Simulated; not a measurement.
# Ga: energies, forces and stress near the listed structure

How do energy, forces, pressure and gap of Ga change under random distortions, further strains and shifts? Each case is one self-consistent run.

Method: DFT PBE, scalar-relativistic, plane waves, PAW.

1 further run of the same task is left out (set aside as unsound or not needed).

**1. The system as given**

The structure is orthorhombic, space group Cmce (No. 64). Conventional cell: a = 4.511 Å, b = 7.645 Å, c = 4.517 Å, α = 90.00°, β = 90.00°, γ = 90.00°. Ga (site symmetry m) has 7 Ga at 2.44 to 2.79 Å as nearest neighbours.

As a file:

```
Ga
1.0
     2.25535   -3.82240    0.00000
     2.25535    3.82240    0.00000
     0.00000    0.00000    4.51670
Ga
4
Direct
  0.15250 0.84750 0.07850
  0.65250 0.34750 0.42150
  0.84750 0.15250 0.92150
  0.34750 0.65250 0.57850
```

The structure comes from the Crystallography Open Database.

**2. A distortion of lower symmetry**

What differs from the listed cell: strain xx, yy, zz, yz, xz, xy = +6.8, -3.6, -0.8, +0.0, +2.7, +0.0 %; atoms moved by 0.10 Å root mean square, at most 0.10 Å.

input.yaml

```yaml
crystal:
  lattice:
    - [2.4093678515, -3.68555808, 0.0608718965]
    - [2.4093678515, 3.68555808, 0.0608718965]
    - [0.121905733, 0.0, 4.482282746]
  atoms:
    - { symbol: Ga, position: [0.1379067121, 0.8296664112, 0.0645763236] }
    - { symbol: Ga, position: [0.6733184932, 0.3591083836, 0.4354236764] }
    - { symbol: Ga, position: [0.8591083836, 0.1733184932, 0.9354236764] }
    - { symbol: Ga, position: [0.3296664112, 0.6379067121, 0.5645763236] }
basis:
  ecutwfc: 420
kpoints:
  mp_grid: { grid: [10, 10, 8] }
hamiltonian:
  xc: pbe
scf:
  occupations: { method: gaussian, width: 0.1 }
output:
  forces: true
  stress: true
  eigenvalues: true
```

Started as:

```sh
> dft run input.yaml --threads 1 --pin off --max-ram 1331MiB --backend cpu --events-out ev --progress --plain --runs-dir out
```

What it wrote:

```text
Warning: RAYON_NUM_THREADS=1 ignored (pool sized by the plan → 1); use --threads N
Engine: dft, x86_64-unknown-linux-gnu
Pseudopotentials: kind: paw
Pseudopotential: Ga, paw, valence charge 13, recommended cutoff 420 eV (normal), Ga.paw
Functional definition: PBE
  parameter kappa = 0.804
  parameter beta = 0.06672455060314922
  exchange = pbe_x(kappa = kappa, mu = beta*pi^2/3)
  correlation = pbe_c(beta = beta)
Crystal: 4 atoms, lattice volume = 79.549 Å³
Basis set: ecut = 420 eV, 1575 PW (Γ), exchange–correlation on 60×60×60 points (8 copies of the dense FFT grid, shifted against one another)
Bands: 32, of which v1, the nominal top of the filled ones, is band 26 counted from 1 (25 counted from 0)
Symmetry: 2 space group operations
Space group: Cc (ITA 9), of the structure as read, at distance tolerance 4.3e-5 Å
k-points: 227 of 800 (time reversal used)
Non-local potential: Ga, projectors of the file, l = 0: 2, l = 1: 2, l = 2: 3, l = 3: 1
PAW form: soft (Blöchl's): semilocal exchange-correlation on the pseudo side does not see the compensation charge
PAW one-centre angular grid: Ga, 590 points (default); XC on 64 Gauss nodes
Initial density: superposition of atomic densities (neutral atoms: chi_scale 0, normalization atom), corrected by the library's trained network
Initial wavefunctions: pseudopotential atomic-orbital guess
Functional: x = pbe(κ = 0.804, μ = 0.2195149727645171), c = pbe(β = 0.06672455060314922)
SCF iter   1: F=—  HF=-15131.807494 eV  |F-HF|=—  |Δ(HF+E_count)|=         —  Δρ=1.58e-3  dr2=3.21e-3  ethr=1.77e-3  ⟨swp⟩=5.6  Hψ=27524  notcnv=0
preconditioner: auto → Kerker (q_TF=auto, 2.542 Å⁻¹)  [metal: Δε(μ)=0.014 eV  Ē_g=16.095 eV  σ=0.100 eV  W_gap=0.08  n_scr=20 (ndim 8)  ℏωp=30.0 eV  f_vac=0.007  D(μ)=1.39/eV (n_scr^D=8)]
SCF iter   2: F=—  HF=-15131.805937 eV  |F-HF|=—  |Δ(HF+E_count)|=   1.56e-3  Δρ=1.06e-3  dr2=1.49e-3  ethr=6.18e-6  ⟨swp⟩=2.1  Hψ=11251  notcnv=0
SCF iter   3: F=—  HF=-15131.806002 eV  |F-HF|=—  |Δ(HF+E_count)|=   6.49e-5  Δρ=7.64e-4  dr2=2.99e-4  ethr=2.87e-6  ⟨swp⟩=2.0  Hψ=12878  notcnv=0
SCF iter   4: F=—  HF=-15131.805663 eV  |F-HF|=—  |Δ(HF+E_count)|=   3.39e-4  Δρ=2.42e-4  dr2=3.45e-5  ethr=5.75e-7  ⟨swp⟩=2.0  Hψ=12868  notcnv=0
SCF iter   5: F=—  HF=-15131.805642 eV  |F-HF|=—  |Δ(HF+E_count)|=   2.06e-5  Δρ=7.41e-5  dr2=6.50e-6  ethr=6.63e-8  ⟨swp⟩=2.0  Hψ=11958  notcnv=0
SCF iter   6: F=—  HF=-15131.805643 eV  |F-HF|=—  |Δ(HF+E_count)|=   7.29e-7  Δρ=2.21e-5  dr2=5.88e-7  ethr=1.25e-8  ⟨swp⟩=3.0  Hψ=12926  notcnv=0
SCF iter   7: F=-15131.805643 eV  HF=-15131.805643 eV  |F-HF|=1.39e-7  |Δ(HF+E_count)|=   1.86e-7  Δρ=1.25e-5  dr2=9.53e-8  ethr=1.92e-10  ⟨swp⟩=5.7  Hψ=33125  notcnv=0
SCF 1 converged in 7 iterations: F = -15131.805643 eV  dr2 = 9.53e-8
SCF converged after 7 iterations
Free energy (F): -15131.805643 eV
Harris-Foulkes:  -15131.805643 eV  (|F-HF|=1.39e-7)
Internal energy: -15131.798580 eV  (E = F + TS)
E sigma→0 (E₀):  -15131.802111 eV
Entropy (-TS):   -0.007063 eV (-1.766 meV/atom)
Fermi energy:    8.726842 eV
--- Per-component energies (eV) ---
  E_band       = -189.603009
  E_kinetic    = 461.664220
  E_local      = -7660.204246  (includes V_loc(G=0)·N_el)
  E_nonlocal   = 1689.567024
  E_hartree    = 3589.156749
  E_xc         = -277.967036
  E_vxc        = -233.513724  (∫ρ·V_xc dr)
  E_paw        = -7943.919155  (= ΣΔE_a)
  E_vpaw       = -1625.460593  (= ΣTr[D̂ρ^β])
  E_aug_tail   = -0.000481  (compensation charges beyond the density's cutoff)
  E_ewald      = -4990.095656
  E_smearing   = -0.007063  (= −TS)
  E_closure    = -0.000000  (closes the sum)
  Σ components = -15131.805643   (vs F -15131.805643, Δ=0.00e0)
--- Forces (eV/Å), atoms counted from 1 ---
  atom   1  Ga     0.34137911    -0.76402423     0.23026385
  atom   2  Ga    -0.34138295    -0.69795695    -0.23026689
  atom   3  Ga    -0.34138295     0.69795695    -0.23026689
  atom   4  Ga     0.34137911     0.76402423     0.23026385
  max |Σ_I F_I| component: 7.68e-6 eV/Å
--- Stress (GPa, compression-positive) ---
       -1.528311       0.000000      -1.112765
        0.000000      10.089531       0.000000
       -1.112765       0.000000       1.083301
  P = ⅓ Tr σ = 3.2148 GPa (32.148 kbar)
--- Band table (eV; the first three rows and the last of 227) ---
  k-point 0: bands = ["-6.3323", "-6.3098", "-6.2923", "-6.2462", "-6.1571", "-6.1249", "-6.1231", "-6.0857", "-6.0790", "-6.0677", "-6.0286", "-5.9951", "-5.9844", "-5.9709", "-5.9487", "-5.8644", "-5.8451", "-5.8418", "-5.7672", "-5.6724", "-2.0718", "4.4058", "5.6060", "6.2591", "7.0800", "8.6454", "9.4458", "9.6790", "10.6146", "12.7900", "14.4770", "14.8909"]
  k-point 1: bands = ["-6.3436", "-6.2941", "-6.2934", "-6.2427", "-6.1594", "-6.1315", "-6.1263", "-6.1085", "-6.0801", "-6.0580", "-6.0287", "-5.9963", "-5.9928", "-5.9698", "-5.9221", "-5.8620", "-5.8434", "-5.8358", "-5.7713", "-5.6741", "-1.9546", "3.4047", "6.3581", "6.4942", "7.2094", "8.6912", "9.5228", "9.9510", "10.5654", "12.2162", "13.6141", "14.6599"]
  k-point 2: bands = ["-6.3502", "-6.2994", "-6.2726", "-6.2339", "-6.1799", "-6.1515", "-6.1305", "-6.1262", "-6.0782", "-6.0483", "-6.0195", "-6.0117", "-6.0065", "-5.9649", "-5.8811", "-5.8499", "-5.8419", "-5.8178", "-5.7814", "-5.6821", "-1.6028", "2.0545", "6.6584", "7.4477", "7.5849", "8.7952", "9.6171", "10.0359", "10.6017", "12.2137", "12.5602", "13.6882"]
  k-point 226: bands = ["-6.3587", "-6.3587", "-6.2668", "-6.2668", "-6.2285", "-6.2285", "-6.1126", "-6.1126", "-6.0777", "-6.0777", "-5.9495", "-5.9495", "-5.9432", "-5.9432", "-5.8878", "-5.8878", "-5.8134", "-5.8134", "-5.7106", "-5.7106", "1.7642", "1.7642", "3.2582", "3.2582", "7.0660", "7.0660", "7.5500", "7.5500", "15.9252", "15.9252", "16.8132", "16.8132"]
```

Wall time 82 s (1 thread of an x86-64 CPU, shared host); peak memory 0.66 GiB.

Sizes of the forces (eV/Å): Ga1 0.87, Ga2 0.81, Ga3 0.81, Ga4 0.87.

**3. Random moves and strain, cell strained**

What differs from the listed cell: strain xx, yy, zz, yz, xz, xy = +1.8, +1.3, +1.4, +0.5, +0.0, -0.1 %; atoms moved by 0.06 Å root mean square, at most 0.07 Å.

input.yaml

```yaml
crystal:
  lattice:
    - [2.298750418, -3.8743805305, -0.019021786]
    - [2.29332261, 3.8711779335, 0.019202214]
    - [0.000180668, 0.0225835, 4.578669124]
  atoms:
    - { symbol: Ga, position: [0.1414735198, 0.8442670526, 0.0820468373] }
    - { symbol: Ga, position: [0.6619635673, 0.3411933706, 0.428356776] }
    - { symbol: Ga, position: [0.8368876996, 0.1560934342, 0.9213428056] }
    - { symbol: Ga, position: [0.3596743044, 0.6584426175, 0.5682535812] }
basis:
  ecutwfc: 420
kpoints:
  mp_grid: { grid: [10, 10, 8] }
hamiltonian:
  xc: pbe
scf:
  occupations: { method: gaussian, width: 0.1 }
output:
  forces: true
  stress: true
  eigenvalues: true
```

Started as:

```sh
> dft run input.yaml --threads 1 --pin off --max-ram 1331MiB --backend cpu --events-out ev --progress --plain --runs-dir out
```

What it wrote:

```text
Warning: RAYON_NUM_THREADS=1 ignored (pool sized by the plan → 1); use --threads N
[... 8 set-up lines as earlier in the session ...]
Crystal: 4 atoms, lattice volume = 81.425 Å³
Basis set: ecut = 420 eV, 1605 PW (Γ), exchange–correlation on 64×64×64 points (8 copies of the dense FFT grid, shifted against one another)
Bands: 32, of which v1, the nominal top of the filled ones, is band 26 counted from 1 (25 counted from 0)
Symmetry: 1 space group operations
Space group: P1 (ITA 1), of the structure as read, at distance tolerance 4.3e-5 Å
k-points: 404 of 800 (time reversal used)
[... 6 set-up lines as earlier in the session ...]
SCF iter   1: F=—  HF=-15132.046022 eV  |F-HF|=—  |Δ(HF+E_count)|=         —  Δρ=1.31e-3  dr2=1.66e-3  ethr=1.77e-3  ⟨swp⟩=5.6  Hψ=49582  notcnv=0
preconditioner: auto → Kerker (q_TF=auto, 2.532 Å⁻¹)  [metal: Δε(μ)=0.001 eV  Ē_g=15.966 eV  σ=0.100 eV  W_gap=0.01  n_scr=20 (ndim 8)  ℏωp=29.7 eV  f_vac=0.009  D(μ)=1.15/eV (n_scr^D=6)]
SCF iter   2: F=—  HF=-15132.044313 eV  |F-HF|=—  |Δ(HF+E_count)|=   1.71e-3  Δρ=7.92e-4  dr2=7.12e-4  ethr=3.20e-6  ⟨swp⟩=2.7  Hψ=28241  notcnv=0
SCF iter   3: F=—  HF=-15132.044266 eV  |F-HF|=—  |Δ(HF+E_count)|=   4.75e-5  Δρ=4.42e-4  dr2=2.56e-4  ethr=1.37e-6  ⟨swp⟩=2.0  Hψ=21231  notcnv=0
SCF iter   4: F=—  HF=-15132.044250 eV  |F-HF|=—  |Δ(HF+E_count)|=   1.59e-5  Δρ=1.65e-4  dr2=2.07e-5  ethr=4.92e-7  ⟨swp⟩=2.0  Hψ=15088  notcnv=0
SCF iter   5: F=—  HF=-15132.044248 eV  |F-HF|=—  |Δ(HF+E_count)|=   1.99e-6  Δρ=5.24e-5  dr2=2.75e-6  ethr=3.98e-8  ⟨swp⟩=2.0  Hψ=22897  notcnv=0
SCF iter   6: F=—  HF=-15132.044249 eV  |F-HF|=—  |Δ(HF+E_count)|=   8.68e-7  Δρ=1.36e-5  dr2=2.05e-7  ethr=5.28e-9  ⟨swp⟩=2.0  Hψ=14874  notcnv=0
SCF iter   7: F=—  HF=-15132.044249 eV  |F-HF|=—  |Δ(HF+E_count)|=   9.20e-8  Δρ=1.17e-5  dr2=9.50e-8  ethr=1.92e-10  ⟨swp⟩=7.4  Hψ=55435  notcnv=0
SCF iter   8: F=-15132.044249 eV  HF=-15132.044249 eV  |F-HF|=1.77e-8  |Δ(HF+E_count)|=   6.17e-8  Δρ=5.61e-6  dr2=2.04e-8  ethr=1.83e-10  ⟨swp⟩=4.0  Hψ=46052  notcnv=0
SCF 1 converged in 8 iterations: F = -15132.044249 eV  dr2 = 2.04e-8
SCF converged after 8 iterations
Free energy (F): -15132.044249 eV
Harris-Foulkes:  -15132.044249 eV  (|F-HF|=1.77e-8)
Internal energy: -15132.038475 eV  (E = F + TS)
E sigma→0 (E₀):  -15132.041362 eV
Entropy (-TS):   -0.005774 eV (-1.443 meV/atom)
Fermi energy:    8.548575 eV
--- Per-component energies (eV) ---
  E_band       = -201.619733
  E_kinetic    = 459.783187
  E_local      = -7694.185061  (includes V_loc(G=0)·N_el)
  E_nonlocal   = 1690.478368
  E_hartree    = 3601.219512
  E_xc         = -276.750228
  E_vxc        = -231.921708  (∫ρ·V_xc dr)
  E_paw        = -7945.454006  (= ΣΔE_a)
  E_vpaw       = -1628.227011  (= ΣTr[D̂ρ^β])
  E_aug_tail   = -0.000469  (compensation charges beyond the density's cutoff)
  E_ewald      = -4967.129778
  E_smearing   = -0.005774  (= −TS)
  E_closure    = 0.000000  (closes the sum)
  Σ components = -15132.044249   (vs F -15132.044249, Δ=0.00e0)
--- Forces (eV/Å), atoms counted from 1 ---
  atom   1  Ga     0.02525751    -0.32049675    -0.06513077
  atom   2  Ga     0.00223737    -0.14330083    -0.20152764
  atom   3  Ga     0.05996456     0.14093636     0.02676610
  atom   4  Ga    -0.08745979     0.32286296     0.23989213
  max |Σ_I F_I| component: 1.75e-6 eV/Å
--- Stress (GPa, compression-positive) ---
       -0.512451       0.111222       0.029251
        0.111222       0.968398      -0.771508
        0.029251      -0.771508      -0.359890
  P = ⅓ Tr σ = 0.0320 GPa (0.320 kbar)
--- Band table (eV; the first three rows and the last of 404) ---
  k-point 0: bands = ["-6.5027", "-6.4971", "-6.4847", "-6.4575", "-6.4182", "-6.3992", "-6.3530", "-6.3055", "-6.2872", "-6.2769", "-6.2557", "-6.2488", "-6.2394", "-6.2194", "-6.1964", "-6.1365", "-6.1011", "-6.0759", "-6.0706", "-5.9792", "-2.1831", "4.2557", "5.0258", "6.6980", "7.0183", "7.8302", "9.3483", "9.5336", "9.6653", "13.3672", "13.7319", "14.8863"]
  k-point 1: bands = ["-6.5114", "-6.4914", "-6.4743", "-6.4612", "-6.4179", "-6.3965", "-6.3540", "-6.3275", "-6.2941", "-6.2792", "-6.2563", "-6.2386", "-6.2234", "-6.2144", "-6.2045", "-6.1270", "-6.1014", "-6.0758", "-6.0710", "-5.9835", "-2.0710", "3.1214", "6.1427", "6.8036", "7.1355", "7.9037", "9.2277", "9.7026", "9.8885", "12.5638", "13.0707", "14.1982"]
  k-point 2: bands = ["-6.5163", "-6.4779", "-6.4698", "-6.4630", "-6.4166", "-6.4017", "-6.3552", "-6.3377", "-6.3147", "-6.3044", "-6.2391", "-6.2369", "-6.2237", "-6.2110", "-6.1764", "-6.1085", "-6.1010", "-6.0767", "-6.0728", "-5.9968", "-1.7351", "1.7849", "7.0691", "7.3529", "7.5129", "8.1038", "9.1853", "9.7166", "10.2588", "11.9878", "12.1497", "12.8629"]
  k-point 403: bands = ["-6.5343", "-6.5244", "-6.4780", "-6.4559", "-6.4505", "-6.4295", "-6.3900", "-6.3639", "-6.2985", "-6.2662", "-6.2253", "-6.1974", "-6.1823", "-6.1759", "-6.1620", "-6.1419", "-6.0794", "-6.0742", "-6.0275", "-6.0235", "1.1284", "1.3617", "3.1348", "3.2611", "7.2928", "7.4633", "7.6170", "7.7518", "14.8322", "15.1279", "16.1183", "16.2433"]
```

It took 2.6 min on 1 thread of an x86-64 CPU, shared host; peak memory 0.96 GiB.

**4. Summary of results**

| step | case | energy (meV/atom) | pressure (GPa) | largest force (eV/Å) | gap on the mesh (eV) |
| --- | --- | --- | --- | --- | --- |
| 2 | a distortion of lower symmetry | +0.0 | 3.2 | 0.87 | 0.00 |
| 3 | random moves and strain, cell strained | -59.8 | 0.0 | 0.41 | 0.00 |

Energies are counted from step 2, with the smearing taken to zero. A gap of 0.00 means none on the mesh at this level.

**Reading.** Among the distorted cells of the listed formula and level the largest force, 0.87 eV/Å, comes in step 2, shared by 2 atoms. The distorted cells of the listed formula and level show no gap on the mesh.
